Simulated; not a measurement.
# In₃Sb: a line through a two-coordinate scan

How does the energy of In₃Sb (Pm-3m, No. 221; 4 atoms in the cell) vary with volume per atom, at length along [111] over the lengths across it = 1.049?

Program: an electronic-structure code. Level of theory: DFT LDA, scalar-relativistic, plane waves, PAW. These are calculated values, not measurements.

73 further runs of the same task are left out: 1 that didn't finish, 72 set aside as unsound or not needed. Runs told in other sessions of the task aren't counted.

### Step 1. The structure to begin with

It takes space group Pm-3m (No. 221, cubic). Conventional cell: a = 4.674 Å, b = 4.674 Å, c = 4.674 Å, α = 90.00°, β = 90.00°, γ = 90.00°. In (site symmetry 4/mmm) is surrounded by 8 In at 3.30 Å and 4 Sb at 3.30 Å. Sb (site symmetry m-3m) has 12 In at 3.30 Å in its first shell of neighbours.

As a file:

```cif
data_structure
_symmetry_space_group_name_H-M 'Pm-3m'
_symmetry_Int_Tables_number 221
_cell_length_a 4.6739
_cell_length_b 4.6739
_cell_length_c 4.6739
_cell_angle_alpha 90.000
_cell_angle_beta 90.000
_cell_angle_gamma 90.000
_cell_volume 102.10
loop_
_atom_site_label
_atom_site_type_symbol
_atom_site_symmetry_multiplicity
_atom_site_Wyckoff_symbol
_atom_site_fract_x
_atom_site_fract_y
_atom_site_fract_z
_atom_site_occupancy
In1 In 3 c 0.50000 0.50000 0.00000 1
Sb1 Sb 1 a 0.00000 0.00000 0.00000 1
```

It goes back to an entry of the Materials Project, which need not be the stable form.

It is the result of an earlier relaxation at this level (volume 25.53 Å³/atom; gap on the mesh: none (metal)).

### Step 2. What is varied

The energy is mapped over volume and the cell's shape.

First coordinate, volume per atom: 11 values from 22.46 to 28.59 Å³. Second coordinate, length along [111] over the lengths across it, relative to the cubic cell: 11 values from 0.886 to 1.128.

Nothing else is relaxed (symmetry fixes all fractional coordinates). Energies count from the relaxed crystal. Points are written as (first, second).

### Step 3. Grid point (22.46 Å³, 1.049)

The input, input.yaml:

```yaml
crystal:
  lattice:
    - [4.480110276, 0.0725773751, 0.0725773751]
    - [0.0725773751, 4.480110276, 0.0725773751]
    - [0.0725773751, 0.0725773751, 4.480110276]
  atoms:
    - { symbol: In, position: [0.5, 0.5, 0.0] }
    - { symbol: In, position: [0.5, 0.0, 0.5] }
    - { symbol: In, position: [0.0, 0.5, 0.5] }
    - { symbol: Sb, position: [0.0, 0.0, 0.0] }
basis:
  ecutwfc: 420
kpoints:
  mp_grid: { grid: [10, 10, 10] }
hamiltonian:
  xc: lda
  pseudopotentials: { kind: paw, paw: { folder: soft_1 } }
scf:
  occupations: { method: gaussian, width: 0.15 }
output:
  forces: true
  stress: true
  eigenvalues: true
```

On the command line:

```
$ dft run input.yaml --threads 2 --pin off --max-ram 4096MiB --backend cpu --events-out ev --progress --plain --runs-dir out
```

Output, shortened:

```text
Warning: <dir> the record states the generating functional pbe (its physics header spells it `PBE`), which answers neither for hamiltonian.xc's functional nor for the lda family's — results may be inconsistent (PPs are generated against a specific XC)
[...]
Warning: RAYON_NUM_THREADS=2 ignored (pool sized by the plan → 2); use --threads N
[...]
Pseudopotentials: kind: paw
Pseudopotential: In, paw, valence charge 13, recommended cutoff 420 eV (normal), <dir>
Pseudopotential: Sb, paw, valence charge 15, recommended cutoff 420 eV (normal), <dir>
Functional definition: SPW92
[...]
Crystal: 4 atoms, lattice volume = 89.852 Å³
Basis set: ecut = 420 eV, 1785 PW (Γ)
Bands: 33, of which v1, the nominal top of the filled ones, is band 27 counted from 1 (26 counted from 0)
Symmetry: 12 space group operations
Space group: R-3m (ITA 166), of the structure as read, at distance tolerance 4.5e-5 Å
k-points: 116 of 1000
[...]
SCF iter   1: F=—  HF=-22707.330777 eV  |F-HF|=—  |Δ(HF+E_count)|=         —  Δρ=1.90e-2  dr2=5.75e-1  ethr=3.10e-3  ⟨swp⟩=7.3  Hψ=16061  notcnv=0  defer=11
[...]
SCF iter   8: F=-22707.101955 eV  HF=-22707.101955 eV  |F-HF|=3.82e-9  |Δ(HF+E_count)|=   7.93e-8  Δρ=2.12e-6  dr2=5.41e-9  ethr=1.85e-10  ⟨swp⟩=10.0  Hψ=17815  notcnv=0
[...]
SCF converged after 8 iterations
Free energy (F): -22707.101955 eV
[...]
E sigma→0 (E₀):  -22707.092279 eV
Entropy (-TS):   -0.019351 eV (-4.838 meV/atom)
Fermi energy:    12.917670 eV
[...]
--- Forces (eV/Å), atoms counted from 1 ---
  atom   1  In    -0.00000000    -0.00000000     0.00000000
  atom   2  In    -0.00000000     0.00000000     0.00000000
  atom   3  In     0.00000000     0.00000000     0.00000000
  atom   4  Sb     0.00000000     0.00000000    -0.00000000
[...]
--- Stress (GPa, compression-positive) ---
        8.739176      -0.729369      -0.729369
       -0.729369       8.739176      -0.729369
       -0.729369      -0.729369       8.739176
  P = ⅓ Tr σ = 8.7392 GPa (87.392 kbar)
--- Band table (eV; the first three rows and the last of 116) ---
[...]
```

Wall time 2.6 s (2 threads of AMD EPYC 9R45 (Zen 5), shared host); peak memory 0.56 GiB.

That is 75 meV/atom from the zero.

### Step 4. Point (23.08 Å³, 1.049)

input.yaml: that of step 3 with these lines changed.

```diff
@@ -2,5 +2,5 @@
   lattice:
-    - [4.480110276, 0.0725773751, 0.0725773751]
-    - [0.0725773751, 4.480110276, 0.0725773751]
-    - [0.0725773751, 0.0725773751, 4.480110276]
+    - [4.5204981429, 0.0732316548, 0.0732316548]
+    - [0.0732316548, 4.5204981429, 0.0732316548]
+    - [0.0732316548, 0.0732316548, 4.5204981429]
   atoms:
@@ -23 +23,5 @@
   eigenvalues: true
+  write_density: true
+  write_potential: true
+  elf: true
+  volumetric_format: npy
```

On the command line:

```
$ dft run input.yaml --threads 2 --pin off --max-ram 4096MiB --backend cpu --events-out ev --progress --plain --runs-dir out
```

Output:

```text
[... 35 lines left out ...]
SCF 1 converged in 8 iterations: F = -22707.217696 eV  dr2 = 5.43e-9
SCF converged after 8 iterations
Free energy (F): -22707.217696 eV
Harris-Foulkes:  -22707.217696 eV  (|F-HF|=3.22e-9)
Internal energy: -22707.197047 eV  (E = F + TS)
E sigma→0 (E₀):  -22707.207372 eV
Entropy (-TS):   -0.020649 eV (-5.162 meV/atom)
Fermi energy:    12.439813 eV
--- Per-component energies (eV) ---
  E_band       = -120.687685
  E_kinetic    = 824.730107
  E_local      = -4137.979984  (includes V_loc(G=0)·N_el)
  E_nonlocal   = 1383.393282
  E_hartree    = 1680.475994
  E_xc         = -532.424997
  E_vxc        = -372.207038  (∫ρ·V_xc dr)
  E_paw        = -16593.048910  (= ΣΔE_a)
  E_vpaw       = -1179.577717  (= ΣTr[D̂ρ^β])
  E_aug_tail   = 0.000359  (compensation charges beyond the density's cutoff)
  E_ewald      = -5333.755312
  E_core_change = 1.412415  (= ΣΔE_core)
  E_smearing   = -0.020649  (= −TS)
  E_closure    = 0.000000  (closes the sum)
  Σ components = -22707.217696   (vs F -22707.217696, Δ=0.00e0)
--- Forces (eV/Å), atoms counted from 1 ---
  atom   1  In     0.00000000    -0.00000000     0.00000000
  atom   2  In     0.00000000     0.00000000     0.00000000
  atom   3  In    -0.00000000     0.00000000     0.00000000
  atom   4  Sb    -0.00000000    -0.00000000     0.00000000
  max |Σ_I F_I| component: 2.54e-29 eV/Å
--- Stress (GPa, compression-positive) ---
        6.444319      -0.611968      -0.611968
       -0.611968       6.444319      -0.611968
       -0.611968      -0.611968       6.444319
  P = ⅓ Tr σ = 6.4443 GPa (64.443 kbar)
--- Band table (eV; the first three rows and the last of 116) ---
  k-point 0: bands = ["-16.5369", "-16.5369", "-16.5208", "-16.5208", "-16.5187", "-2.5351", "-2.4935", "-2.4785", "-2.4785", "-2.2937", "-2.2937", "-2.1132", "-2.0611", "-2.0611", "-1.9467", "-1.9467", "-1.8469", "-1.7695", "-1.7695", "-1.7554", "0.5617", "7.1771", "8.7320", "8.7320", "8.8823", "10.2152", "10.2152", "14.4605", "15.0898", "15.0898", "16.4281", "16.4281", "16.9897"]
  k-point 1: bands = ["-16.5369", "-16.5368", "-16.5208", "-16.5206", "-16.5187", "-2.5219", "-2.4833", "-2.4707", "-2.4644", "-2.2916", "-2.2831", "-2.1147", "-2.0651", "-2.0635", "-1.9565", "-1.9466", "-1.8553", "-1.7892", "-1.7815", "-1.7629", "0.6296", "6.7414", "8.5461", "8.8214", "8.9282", "10.2694", "11.0373", "14.2663", "14.8167", "14.9192", "16.0800", "16.1330", "16.7334"]
  k-point 2: bands = ["-16.5368", "-16.5365", "-16.5207", "-16.5201", "-16.5187", "-2.4901", "-2.4622", "-2.4346", "-2.4231", "-2.2856", "-2.2531", "-2.1184", "-2.0765", "-2.0703", "-1.9859", "-1.9465", "-1.8800", "-1.8447", "-1.8326", "-1.7655", "0.8304", "5.7868", "8.4586", "9.0812", "9.2153", "10.4293", "12.4354", "13.7853", "14.0783", "14.4037", "15.2067", "15.9437", "16.7341"]
  k-point 115: bands = ["-16.5367", "-16.5367", "-16.5200", "-16.5179", "-16.5179", "-2.5202", "-2.3911", "-2.3403", "-2.3403", "-2.2928", "-2.2928", "-2.2239", "-2.0601", "-2.0179", "-2.0179", "-2.0056", "-2.0056", "-1.8403", "-1.8403", "-1.7863", "3.5965", "7.3467", "7.3714", "7.4503", "7.4503", "7.9106", "7.9106", "8.4625", "18.3455", "18.8884", "18.8884", "21.0329", "21.0329"]
```

It took 3.5 s on 2 threads of AMD EPYC 9R45 (Zen 5), shared host; peak memory 0.58 GiB.

The maps below are laid out on this run's own conventional cell (a, b, c = 6.289, 6.289, 8.083 Å).

Density in a lattice plane of the grid's cell (edges 6.29 and 6.29 Å, at 0.000 of the third edge), which holds In and Sb.

Ten even steps from ' ' (0.13 e/Å³) to '@' (15.66 e/Å³):
```
**--..            ..--====--..            ..==**
::                ..::::::                ..::::
                                                
                                                
                                                
                                                
                                                
::::::..                ::::::..                
====--..            ..--====--..            ..--
**++::              ::++**++::              ::++
==--..            ..--====--..            ..--==
::                ..::::::                ..::::
                                                
                                                
                                                
                                                
                                                
::::::..                ::::::..                
****==..            ..--====--..            ..--
@@##--              ::++**++::              --##
```
Columns run along the first of these edges and rows up along the second, over one cell in 24 and 20 even steps from the bottom left corner. Atoms in the plane (fractional): In at (0.50, 1.00), In at (0.50, 0.50), In at (1.00, 0.50), Sb at (0.00, 0.00).

ELF in the same plane.

Ten even steps from ' ' (0.01) to '@' (0.46):
```
..::**@@@@%%**++++==..    ..==++++**%%@@%%++::  
==##@@@@%%**++++++==::::--++++++++##@@@@%%**----
%%@@@@%%**++++++++**++++++++++++++##@@@@@@%%##%%
@@@@##++++++++++++++++++++++++++++**%%@@@@@@@@@@
##**++++++++++++++++++++++++++++++**##%%@@@@@@%%
++++++++++++++++++++++++++++++++++++************
++++++**++++++++++++++++++++++++++++++++++++++++
--::::==++++++++++++++++--::::==++++++++++++++++
    ..==++++++++++++==..    ..==++++++++++++==..
    ..++++++++++++++..      ..++++++++++++++..  
  ..==++++++++++++==..    ..==++++++++++++==..  
--++++++++++++++++==::::--++++++++++++++++==::::
++++++++++++++++++++++++++++++++++++++++++**++++
++************++++++++++++++++++++++++++++++++++
##%%@@@@@@%%##**++++++++++++++++++++++++++++++**
@@@@@@@@@@@@%%**++++++++++++++++++++++++++++##@@
%%%%##%%@@@@@@##++++++++++++++**++++++++**%%@@@@
==----**%%@@@@##++++++++--::::==++++++**%%@@@@##
..  ::++%%@@%%**++++==..    ..==++++**%%@@@@**::
::..::##@@@@##++++++..      ..++++++##@@@@##::..
```
Columns run along the first of these edges and rows up along the second, over one cell in 24 and 20 even steps from the bottom left corner. Atoms in the plane (fractional): In at (0.50, 1.00), In at (0.50, 0.50), In at (1.00, 0.50), Sb at (0.00, 0.00).

Both are smooth fields of the valence electrons: close to the nuclei they are not physical.

The highest ELF values outside the cores: 0.49 on the Sb–In line, 1.2 Å from Sb; 0.49 beside Sb, off the lines to its neighbours, 1.2 Å from Sb.

On the map this point reads 46 meV/atom.

### Step 5. Point (23.69 Å³, 1.049)

input.yaml: that of step 4 with these lines changed.

```diff
@@ -2,5 +2,5 @@
   lattice:
-    - [4.5204981429, 0.0732316548, 0.0732316548]
-    - [0.0732316548, 4.5204981429, 0.0732316548]
-    - [0.0732316548, 0.0732316548, 4.5204981429]
+    - [4.5601127747, 0.0738734082, 0.0738734082]
+    - [0.0738734082, 4.5601127747, 0.0738734082]
+    - [0.0738734082, 0.0738734082, 4.5601127747]
   atoms:
@@ -23,5 +23 @@
   eigenvalues: true
-  write_density: true
-  write_potential: true
-  elf: true
-  volumetric_format: npy
```

On the command line:

```
$ dft run input.yaml --threads 2 --pin off --max-ram 4096MiB --backend cpu --events-out ev --progress --plain --runs-dir out
```

Output, shortened:

```text
Warning: <dir> the record states the generating functional pbe (its physics header spells it `PBE`), which answers neither for hamiltonian.xc's functional nor for the lda family's — results may be inconsistent (PPs are generated against a specific XC)
[...]
Warning: RAYON_NUM_THREADS=2 ignored (pool sized by the plan → 2); use --threads N
[...]
[... 4 set-up lines as earlier in the session ...]
[...]
Crystal: 4 atoms, lattice volume = 94.752 Å³
Basis set: ecut = 420 eV, 1857 PW (Γ)
Bands: 33, of which v1, the nominal top of the filled ones, is band 27 counted from 1 (26 counted from 0)
[... 1 set-up line as earlier in the session ...]
Space group: R-3m (ITA 166), of the structure as read, at distance tolerance 4.6e-5 Å
k-points: 116 of 1000
[...]
SCF iter   1: F=—  HF=-22707.522068 eV  |F-HF|=—  |Δ(HF+E_count)|=         —  Δρ=1.79e-2  dr2=5.67e-1  ethr=3.10e-3  ⟨swp⟩=7.3  Hψ=15901  notcnv=0  defer=11
[...]
SCF iter   8: F=-22707.300744 eV  HF=-22707.300744 eV  |F-HF|=1.06e-8  |Δ(HF+E_count)|=   1.48e-7  Δρ=2.91e-6  dr2=1.04e-8  ethr=1.85e-10  ⟨swp⟩=10.5  Hψ=18619  notcnv=0
[...]
SCF converged after 8 iterations
Free energy (F): -22707.300744 eV
[...]
E sigma→0 (E₀):  -22707.289996 eV
Entropy (-TS):   -0.021496 eV (-5.374 meV/atom)
Fermi energy:    11.988078 eV
[...]
--- Forces (eV/Å), atoms counted from 1 ---
  atom   1  In     0.00000000    -0.00000000    -0.00000000
  atom   2  In     0.00000000    -0.00000000     0.00000000
  atom   3  In     0.00000000    -0.00000000    -0.00000000
  atom   4  Sb    -0.00000000     0.00000000    -0.00000000
[...]
--- Stress (GPa, compression-positive) ---
        4.475041      -0.510077      -0.510077
       -0.510077       4.475041      -0.510077
       -0.510077      -0.510077       4.475041
  P = ⅓ Tr σ = 4.4750 GPa (44.750 kbar)
--- Band table (eV; the first three rows and the last of 116) ---
[...]
```

Run time: 2.7 s. Hardware: 2 threads of AMD EPYC 9R45 (Zen 5), shared host; peak memory 0.58 GiB.

That is 25 meV/atom from the zero.

### Step 6. Grid point (24.30 Å³, 1.049)

input.yaml: that of step 5 with these lines changed.

```diff
@@ -2,5 +2,5 @@
   lattice:
-    - [4.5601127747, 0.0738734082, 0.0738734082]
-    - [0.0738734082, 4.5601127747, 0.0738734082]
-    - [0.0738734082, 0.0738734082, 4.5601127747]
+    - [4.5991139168, 0.0745052232, 0.0745052232]
+    - [0.0745052232, 4.5991139168, 0.0745052232]
+    - [0.0745052232, 0.0745052232, 4.5991139168]
   atoms:
```

On the command line:

```
$ dft run input.yaml --threads 2 --pin off --max-ram 4096MiB --backend cpu --events-out ev --progress --plain --runs-dir out
```

Output, shortened:

```text
Warning: <dir> the record states the generating functional pbe (its physics header spells it `PBE`), which answers neither for hamiltonian.xc's functional nor for the lda family's — results may be inconsistent (PPs are generated against a specific XC)
[...]
Warning: RAYON_NUM_THREADS=2 ignored (pool sized by the plan → 2); use --threads N
[...]
[... 4 set-up lines as earlier in the session ...]
[...]
Crystal: 4 atoms, lattice volume = 97.204 Å³
Basis set: ecut = 420 eV, 1893 PW (Γ)
Bands: 33, of which v1, the nominal top of the filled ones, is band 27 counted from 1 (26 counted from 0)
[... 2 set-up lines as earlier in the session ...]
k-points: 116 of 1000
[...]
SCF iter   1: F=—  HF=-22707.572940 eV  |F-HF|=—  |Δ(HF+E_count)|=         —  Δρ=1.73e-2  dr2=5.61e-1  ethr=3.10e-3  ⟨swp⟩=7.2  Hψ=15852  notcnv=0  defer=11
[...]
SCF iter   8: F=-22707.355898 eV  HF=-22707.355898 eV  |F-HF|=2.02e-8  |Δ(HF+E_count)|=   2.23e-7  Δρ=4.08e-6  dr2=1.58e-8  ethr=1.85e-10  ⟨swp⟩=10.5  Hψ=18818  notcnv=0
[...]
SCF converged after 8 iterations
Free energy (F): -22707.355898 eV
[...]
E sigma→0 (E₀):  -22707.344991 eV
Entropy (-TS):   -0.021814 eV (-5.454 meV/atom)
Fermi energy:    11.558720 eV
[...]
--- Forces (eV/Å), atoms counted from 1 ---
  atom   1  In     0.00000000     0.00000000     0.00000000
  atom   2  In     0.00000000     0.00000000    -0.00000000
  atom   3  In     0.00000000     0.00000000     0.00000000
  atom   4  Sb     0.00000000     0.00000000    -0.00000000
[...]
--- Stress (GPa, compression-positive) ---
        2.773526      -0.423527      -0.423527
       -0.423527       2.773526      -0.423527
       -0.423527      -0.423527       2.773526
  P = ⅓ Tr σ = 2.7735 GPa (27.735 kbar)
--- Band table (eV; the first three rows and the last of 116) ---
[...]
```

It took 2.9 s on 2 threads of AMD EPYC 9R45 (Zen 5), shared host; peak memory 0.56 GiB.

Energy on the map's scale: 12 meV/atom.

### Step 7. Grid point (24.91 Å³, 1.049)

input.yaml: that of step 6 with these lines changed.

```diff
@@ -2,5 +2,5 @@
   lattice:
-    - [4.5991139168, 0.0745052232, 0.0745052232]
-    - [0.0745052232, 4.5991139168, 0.0745052232]
-    - [0.0745052232, 0.0745052232, 4.5991139168]
+    - [4.6374645749, 0.0751265003, 0.0751265003]
+    - [0.0751265003, 4.6374645749, 0.0751265003]
+    - [0.0751265003, 0.0751265003, 4.6374645749]
   atoms:
```

On the command line:

```
$ dft run input.yaml --threads 2 --pin off --max-ram 4096MiB --backend cpu --events-out ev --progress --plain --runs-dir out
```

Output, shortened:

```text
[...]
SCF converged after 8 iterations
Free energy (F): -22707.386811 eV
[...]
E sigma→0 (E₀):  -22707.375961 eV
Entropy (-TS):   -0.021698 eV (-5.425 meV/atom)
Fermi energy:    11.150512 eV
[...]
--- Forces (eV/Å), atoms counted from 1 ---
  atom   1  In     0.00000000     0.00000000    -0.00000000
  atom   2  In    -0.00000000    -0.00000000     0.00000000
  atom   3  In     0.00000000     0.00000000     0.00000000
  atom   4  Sb    -0.00000000     0.00000000    -0.00000000
[...]
--- Stress (GPa, compression-positive) ---
        1.300227      -0.351664      -0.351664
       -0.351664       1.300227      -0.351664
       -0.351664      -0.351664       1.300227
  P = ⅓ Tr σ = 1.3002 GPa (13.002 kbar)
--- Band table (eV; the first three rows and the last of 116) ---
[...]
```

Run time: 2.9 s. Hardware: 2 threads of AMD EPYC 9R45 (Zen 5), shared host; peak memory 0.59 GiB.

Energy on the map's scale: 3.8 meV/atom.

### Step 8. The run at (25.53 Å³, 1.049)

input.yaml: that of step 7 with these lines changed.

```diff
@@ -2,5 +2,5 @@
   lattice:
-    - [4.6374645749, 0.0751265003, 0.0751265003]
-    - [0.0751265003, 4.6374645749, 0.0751265003]
-    - [0.0751265003, 0.0751265003, 4.6374645749]
+    - [4.6751431704, 0.0757368901, 0.0757368901]
+    - [0.0757368901, 4.6751431704, 0.0757368901]
+    - [0.0757368901, 0.0757368901, 4.6751431704]
   atoms:
```

On the command line:

```
$ dft run input.yaml --threads 2 --pin off --max-ram 4096MiB --backend cpu --events-out ev --progress --plain --runs-dir out
```

Output, shortened:

```text
Warning: <dir> the record states the generating functional pbe (its physics header spells it `PBE`), which answers neither for hamiltonian.xc's functional nor for the lda family's — results may be inconsistent (PPs are generated against a specific XC)
[...]
Warning: RAYON_NUM_THREADS=2 ignored (pool sized by the plan → 2); use --threads N
[...]
[... 4 set-up lines as earlier in the session ...]
[...]
Crystal: 4 atoms, lattice volume = 102.105 Å³
Basis set: ecut = 420 eV, 1995 PW (Γ)
Bands: 33, of which v1, the nominal top of the filled ones, is band 27 counted from 1 (26 counted from 0)
[... 1 set-up line as earlier in the session ...]
Space group: R-3m (ITA 166), of the structure as read, at distance tolerance 4.7e-5 Å
k-points: 116 of 1000
[...]
SCF iter   1: F=—  HF=-22707.604721 eV  |F-HF|=—  |Δ(HF+E_count)|=         —  Δρ=1.64e-2  dr2=5.47e-1  ethr=3.10e-3  ⟨swp⟩=7.1  Hψ=15745  notcnv=0  defer=8
[...]
SCF iter   8: F=-22707.396691 eV  HF=-22707.396691 eV  |F-HF|=6.22e-9  |Δ(HF+E_count)|=   2.66e-7  Δρ=3.42e-6  dr2=1.09e-8  ethr=1.85e-10  ⟨swp⟩=10.4  Hψ=18913  notcnv=0
[...]
SCF converged after 8 iterations
Free energy (F): -22707.396691 eV
[...]
E sigma→0 (E₀):  -22707.386003 eV
Entropy (-TS):   -0.021376 eV (-5.344 meV/atom)
Fermi energy:    10.762360 eV
[...]
--- Forces (eV/Å), atoms counted from 1 ---
  atom   1  In     0.00000000    -0.00000000    -0.00000000
  atom   2  In     0.00000000     0.00000000    -0.00000000
  atom   3  In     0.00000000     0.00000000     0.00000000
  atom   4  Sb    -0.00000000    -0.00000000     0.00000000
[...]
--- Stress (GPa, compression-positive) ---
        0.022535      -0.292804      -0.292804
       -0.292804       0.022535      -0.292804
       -0.292804      -0.292804       0.022535
  P = ⅓ Tr σ = 0.0225 GPa (0.225 kbar)
--- Band table (eV; the first three rows and the last of 116) ---
[...]
```

It took 3 s on 2 threads of AMD EPYC 9R45 (Zen 5), shared host; peak memory 0.59 GiB.

Energy on the map's scale: 1.3 meV/atom.

[end of part 1 of 2]
